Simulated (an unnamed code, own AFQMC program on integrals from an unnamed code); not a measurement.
# The silicon atom (triplet): quantum Monte Carlo beside coupled cluster, 6-31G, part 2 of 2

unnamed code, Gaussian basis, and an in-house AFQMC program on its integrals; all values are calculated; 6-31G, frozen cores.

## Step 11: Full CI (quintet)

Input file in.yaml:

```yaml
crystal:
  periodic: [false, false, false]
  atoms:
    - {symbol: Si, position_ang: [0.000000, 0.000000, 0.000000]}
basis:
  gaussian: {orbitals: 6-31G}
magnetization: {spin_polarized: false, initial_magnetization: 4}
correlation: {method: fci, electrons: outside_noble_gas}
```

On the command line:

```sh
$ dft run in.yaml --threads 1 --pin off --events-out ev --progress --plain --max-ram 16896MiB --backend cuda --devices 0, --max-vram 18GiB
```

The log of the run:

```text
Functional definition: HF
  name "HF"
  cite "Fock, Z. Phys. 61, 126 (1930) doi:10.1007/BF01340294"
  parent pbe
  exchange = exact_x
  correlation = 0
78 factors; integrals over basis functions are off by at most 1.9e-8 eV
mean field evaluation 1: about -7855.8811 eV, gradient 8.2e0 eV
mean field evaluation 2: about -7855.8811 eV, gradient 8.2e0 eV
mean field evaluation 4: about -7856.9071 eV, gradient 5.3e-2 eV
mean field evaluation 8: about -7856.9340 eV, gradient 7.5e-3 eV
mean field -7856.93398660 eV, -288.7369983865 hartree, gradient 5.3e-6 eV, S^2 6.000000; 0 other end points of the search recorded, 0 dependent functions left out
mean field evaluation 16: about -7856.9259 eV, gradient 7.2e-1 eV
5 core orbitals not correlated: weight in the atoms' cores, before any rotation towards them, 1.000 or more for the frozen orbitals, at most 0.000 for the correlated occupied ones
reference -7856.93398660 eV, -288.7369983865 hartree; 4, 0 occupied and 4, 8 virtual orbitals, 78 factors
state -7857.06362905 eV, -288.7417626584 hartree
Total energy: -7857.06362905 eV, -288.7417626584 hartree
```

Run time: 1.6 s. Hardware: 1 × NVIDIA H100 80GB HBM3 with 1 thread of AMD EPYC 7R13 (Zen 3), shared host.

From the report: 16 determinants, symmetry Au.

## Step 12: CCSDT(Q) on UHF

Input file in.yaml:

```yaml
crystal:
  periodic: [false, false, false]
  atoms:
    - {symbol: Si, position_ang: [0.000000, 0.000000, 0.000000]}
basis:
  gaussian: {orbitals: 6-31G}
magnetization: {spin_polarized: true, initial_magnetization: 2}
correlation: {method: ccsdt_q, electrons: outside_noble_gas}
```

The command is unchanged.

The log of the run, shortened:

```text
Functional definition: HF
  name "HF"
  cite "Fock, Z. Phys. 61, 126 (1930) doi:10.1007/BF01340294"
  parent pbe
[...]
78 factors; integrals over basis functions are off by at most 1.9e-8 eV
[...]
mean field -7859.42202402 eV, -288.8284320750 hartree, gradient 2.0e-6 eV, S^2 2.000003; 4 other end points of the search recorded, 0 dependent functions left out
5 core orbitals not correlated: weight in the atoms' cores, before any rotation towards them, 1.000 or more for the frozen orbitals, at most 0.000 for the correlated occupied ones
reference -7859.42202402 eV, -288.8284320750 hartree; 3, 1 occupied and 5, 7 virtual orbitals, 78 factors
second order -0.39623033 eV of doubles, -0.00000000 eV of singles
cycle   1  -0.54206595 eV  change   -1.5e-1 eV  update   4.1e-2
[...]
cycle  10  -0.64297385 eV  change    2.5e-7 eV  update   5.4e-8
perturbative correction -0.00000516 eV, -0.0000001897 hartree
Total energy: -7860.06500303 eV, -288.8520611179 hartree
```

It took 3.1 s on 1 × NVIDIA H100 80GB HBM3 with 1 thread of AMD EPYC 7R13 (Zen 3), shared host.

From the report: ⟨S²⟩ of the determinant 2.000 (pure triplet: 2.00); correlation -0.6430 eV; T1 0.005; largest double amplitude 0.11.

## Step 13: Phaseless AFQMC, CISD trial on UHF

It reads the integrals that the CCSD(T) run on this determinant wrote.

On the command line:

```sh
$ afqmc ham --method phaseless --trial cisd --walkers 4000 --populations 20 --least-time 60 --time-step 0.005 --steps-per-block 50 --equilibration-blocks 28 --max-blocks 4000 --target-error 7e-05 --factor-cut 1e-05 --start spin_pure --seed 8850 --release-times 0.24,0.5,1,1.5 --release-step 0.02 --release-every 3 --taylor-order 6
```

The log of the run:

```text
orbitals 8  electrons 3 1  factors 29 of 59
reference energy -288.82843201 Eh
CCSD correlation -0.02345723 Eh in 8 cycles, weight of the determinant in the CISD state 0.9720
energy of the start -288.851887 Eh
 block  time / (1/Eh)  mean weight  energy / Eh
     1     0.250  1.0000  -288.851888
     2     0.500  1.0001  -288.851898
     3     0.750  1.0000  -288.851917
     4     1.000  0.9999  -288.851935
     5     1.250  1.0000  -288.851953
     6     1.500  0.9999  -288.851985
     7     1.750  1.0000  -288.851998
     8     2.000  0.9999  -288.851997
     9     2.250  1.0000  -288.852013
    10     2.500  1.0000  -288.852007
    11     2.750  1.0000  -288.852032
    12     3.000  0.9999  -288.852040
    13     3.250  1.0000  -288.852047
    14     3.500  1.0000  -288.852036
    15     3.750  1.0000  -288.852033
    16     4.000  1.0000  -288.852030
    17     4.250  1.0000  -288.852050
    18     4.500  1.0000  -288.852048
    19     4.750  0.9999  -288.852058
    20     5.000  1.0000  -288.852057
    21     5.250  1.0000  -288.852054
    22     5.500  0.9999  -288.852066
    23     5.750  1.0000  -288.852044
    24     6.000  1.0001  -288.852031
    25     6.250  1.0000  -288.852019
    26     6.500  1.0000  -288.852026
    27     6.750  1.0000  -288.852026
    28     7.000  1.0000  -288.852030
    29     7.250  1.0000  -288.852039
    30     7.500  1.0000  -288.852033
    31     7.750  1.0000  -288.852041
    32     8.000  1.0000  -288.852037
    33     8.250  1.0000  -288.852041
    34     8.500  1.0001  -288.852063
    35     8.750  1.0001  -288.852044
    36     9.000  1.0000  -288.852067
    37     9.250  1.0001  -288.852068
    38     9.500  1.0000  -288.852093
    39     9.750  0.9999  -288.852080
    40    10.000  0.9999  -288.852076
    41    10.250  1.0000  -288.852083
    42    10.500  1.0000  -288.852082
    43    10.750  1.0001  -288.852093
    44    11.000  1.0001  -288.852071
    45    11.250  1.0000  -288.852059
    46    11.500  0.9999  -288.852049
    47    11.750  1.0000  -288.852038
    48    12.000  0.9999  -288.852035
    49    12.250  1.0000  -288.852057
    50    12.500  1.0000  -288.852041
    51    12.750  1.0000  -288.852011
    52    13.000  1.0000  -288.852036
    53    13.250  1.0000  -288.852034
    54    13.500  1.0001  -288.852049
    55    13.750  1.0001  -288.852054
    56    14.000  1.0000  -288.852037
    57    14.250  0.9999  -288.852048
    58    14.500  1.0001  -288.852034
    59    14.750  1.0000  -288.852027
    60    15.000  0.9999  -288.852038
    61    15.250  0.9998  -288.852034
    62    15.500  1.0000  -288.852034
    63    15.750  1.0000  -288.852059
    64    16.000  1.0000  -288.852089
    65    16.250  0.9999  -288.852094
    66    16.500  1.0000  -288.852070
    67    16.750  1.0000  -288.852066
    68    17.000  1.0001  -288.852063
    69    17.250  0.9999  -288.852061
    70    17.500  1.0001  -288.852050
    71    17.750  1.0000  -288.852027
    72    18.000  1.0000  -288.852034
    73    18.250  1.0000  -288.852027
    74    18.500  1.0001  -288.852039
    75    18.750  1.0000  -288.852054
    76    19.000  1.0000  -288.852032
    77    19.250  0.9999  -288.852026
    78    19.500  1.0000  -288.852009
error from the spread of 20 populations
released: time / (1/Eh)  energy / Eh  error  mean overlap
  0.24  -288.852058  0.000005  0.9983
  0.50  -288.852057  0.000003  0.9996
  1.00  -288.852053  0.000005  0.9998
  1.50  -288.852060  0.000003  0.9992
energy -288.852051 +/- 0.000006 Eh
```

Energy -7860.0647 ± 0.0002 eV. Caveats: constraint bias not in the error.

## Step 14: Phaseless AFQMC, single-determinant trial on UHF

It reads the integrals that the CCSD(T) run on this determinant wrote.

On the command line:

```sh
$ afqmc ham --method phaseless --trial hf --walkers 4000 --populations 20 --least-time 40 --time-step 0.005 --steps-per-block 20 --equilibration-blocks 112 --max-blocks 4000 --target-error 0.00036 --factor-cut 1e-05 --start spin_pure --seed 1910 --taylor-order 6
```

The log of the run:

```text
orbitals 8  electrons 3 1  factors 29 of 59
reference energy -288.82843201 Eh
CCSD correlation -0.02345723 Eh in 8 cycles, weight of the determinant in the CISD state 0.9720
energy of the start -288.828432 Eh
 block  time / (1/Eh)  mean weight  energy / Eh
     1     0.100  1.0001  -288.830417
     2     0.200  1.0001  -288.832267
     3     0.300  1.0002  -288.833727
     4     0.400  1.0002  -288.835133
     5     0.500  1.0001  -288.836692
     6     0.600  1.0001  -288.838081
     7     0.700  1.0000  -288.839288
     8     0.800  1.0001  -288.840340
     9     0.900  1.0000  -288.841334
    10     1.000  1.0001  -288.842192
    13     1.300  1.0001  -288.844599
    17     1.700  1.0000  -288.846051
    21     2.100  1.0000  -288.847724
    25     2.500  0.9999  -288.847837
    29     2.900  1.0000  -288.848851
    33     3.300  1.0000  -288.849490
    37     3.700  1.0000  -288.849945
    41     4.100  1.0000  -288.850426
    45     4.500  0.9998  -288.850304
    49     4.900  1.0000  -288.850735
    53     5.300  1.0000  -288.851955
    57     5.700  1.0000  -288.852131
    61     6.100  1.0000  -288.852848
    65     6.500  1.0000  -288.851995
    69     6.900  1.0000  -288.852000
    73     7.300  1.0001  -288.852108
    77     7.700  0.9999  -288.851411
    81     8.100  0.9999  -288.850717
    85     8.500  1.0000  -288.851042
    89     8.900  1.0000  -288.850738
    93     9.300  1.0000  -288.851167
    97     9.700  1.0001  -288.851863
   101    10.100  1.0000  -288.850920
   105    10.500  1.0000  -288.850645
   109    10.900  1.0000  -288.850696
   113    11.300  0.9999  -288.851457
   117    11.700  1.0000  -288.851342
   121    12.100  1.0001  -288.851214
   125    12.500  1.0000  -288.851276
   129    12.900  0.9999  -288.850999
   133    13.300  0.9999  -288.851073
   137    13.700  1.0001  -288.850098
   141    14.100  1.0000  -288.850357
   145    14.500  1.0000  -288.850652
   149    14.900  1.0000  -288.851309
   153    15.300  1.0001  -288.851730
   157    15.700  1.0001  -288.852262
   161    16.100  0.9999  -288.851210
   165    16.500  1.0001  -288.851929
   169    16.900  0.9998  -288.851169
   173    17.300  0.9999  -288.850390
   177    17.700  1.0000  -288.849528
   181    18.100  1.0001  -288.849865
   185    18.500  1.0001  -288.850920
   189    18.900  0.9998  -288.850619
error from the spread of 20 populations
energy -288.850981 +/- 0.000315 Eh
```

Energy -7860.0356 ± 0.0086 eV. Caveats: constraint bias not in the error.

## Step 15: Free-projection AFQMC, CISD trial on UHF

It reads the integrals that the CCSD(T) run on this determinant wrote.

On the command line:

```sh
$ afqmc ham --method free --trial cisd --walkers 4000 --time-step 0.03 --max-blocks 4000 --target-error 0.00014 --factor-cut 1e-05 --seed 4042 --times 0,0.3,0.6,1.2,1.8,2.4,3.6,4.8,6 --taylor-order 8
```

The log of the run:

```text
orbitals 8  electrons 3 1  factors 29 of 59
reference energy -288.82843201 Eh
CCSD correlation -0.02345723 Eh in 8 cycles, weight of the determinant in the CISD state 0.9720
repeat  energy at the last time / Eh  error
    10  -288.852067  0.000004
    20  -288.852068  0.000002
    30  -288.852064  0.000002
time / (1/Eh)  energy / Eh  error  mean overlap
  0.00  -288.851890  0.000000  1.0287
  0.30  -288.851953  0.000001  1.0287
  0.60  -288.851992  0.000001  1.0284
  1.20  -288.852034  0.000001  1.0283
  1.80  -288.852051  0.000002  1.0284
  2.40  -288.852056  0.000002  1.0282
  3.60  -288.852063  0.000001  1.0278
  4.80  -288.852061  0.000001  1.0285
  6.00  -288.852063  0.000002  1.0270
energy -288.852063 +/- 0.000002 Eh
```

Energy -7860.0651 ± 0.0001 eV. Caveats: remainder of the start not in the error.

## Step 16: All levels side by side

The full CI on restricted orbitals is not used as the yardstick for these unrestricted rows.

On the UHF determinant, counted from CCSDT(Q) (a yardstick, not exact):

```csv
level,energy (eV),from CCSDT(Q) (kcal/mol),statistical error (kcal/mol)
HF,-7859.4220,+14.83,
MP2,-7859.8182,+5.69,
CCSD,-7860.0603,+0.11,
CCSD(T),-7860.0636,+0.03,
CCSDT(Q),-7860.0650,0.00,
"Phaseless AFQMC, CISD trial, step 0.005, 4000 walkers",-7860.0647,+0.01,0.00
"Phaseless AFQMC, single-determinant trial, step 0.005, 4000 walkers",-7860.0356,+0.68,0.20
"Free-projection AFQMC, CISD trial, step 0.03, 4000 walkers",-7860.0651,0.00,0.00
```

The functionals' totals stand on their own zeros and serve differences with other points: PBE -7869.503 eV; r2SCAN -7872.751 eV; PBE0 -7870.275 eV; B3LYP -7874.129 eV; wB97M-V -7873.115 eV; B2PLYP -7870.002 eV.

## Step 17: Summary of results

What follows sums up all 2 parts.

| quantity | value |
| --- | --- |
| CCSD(T) on UHF from CCSDT(Q) | +0.03 kcal/mol |
| Phaseless AFQMC, CISD trial on UHF from CCSDT(Q) | +0.01 ± 0.00 kcal/mol |
| Phaseless AFQMC, single-determinant trial on UHF from CCSDT(Q) | +0.68 ± 0.20 kcal/mol |
| Free-projection AFQMC, CISD trial on UHF from CCSDT(Q) | 0.00 ± 0.00 kcal/mol |

What this shows: On UHF the phaseless walk with the CISD trial lies +0.01 kcal/mol from CCSDT(Q), within three error bars. A single-determinant trial moves the result by +0.67 kcal/mol. Free projection has no constraint; at the last time it gives 0.00 ± 0.00 kcal/mol, and from a start that isn't spin pure other spins can mix in. Error bars are statistical and leave out the constraint, the time step and what remains of the start.
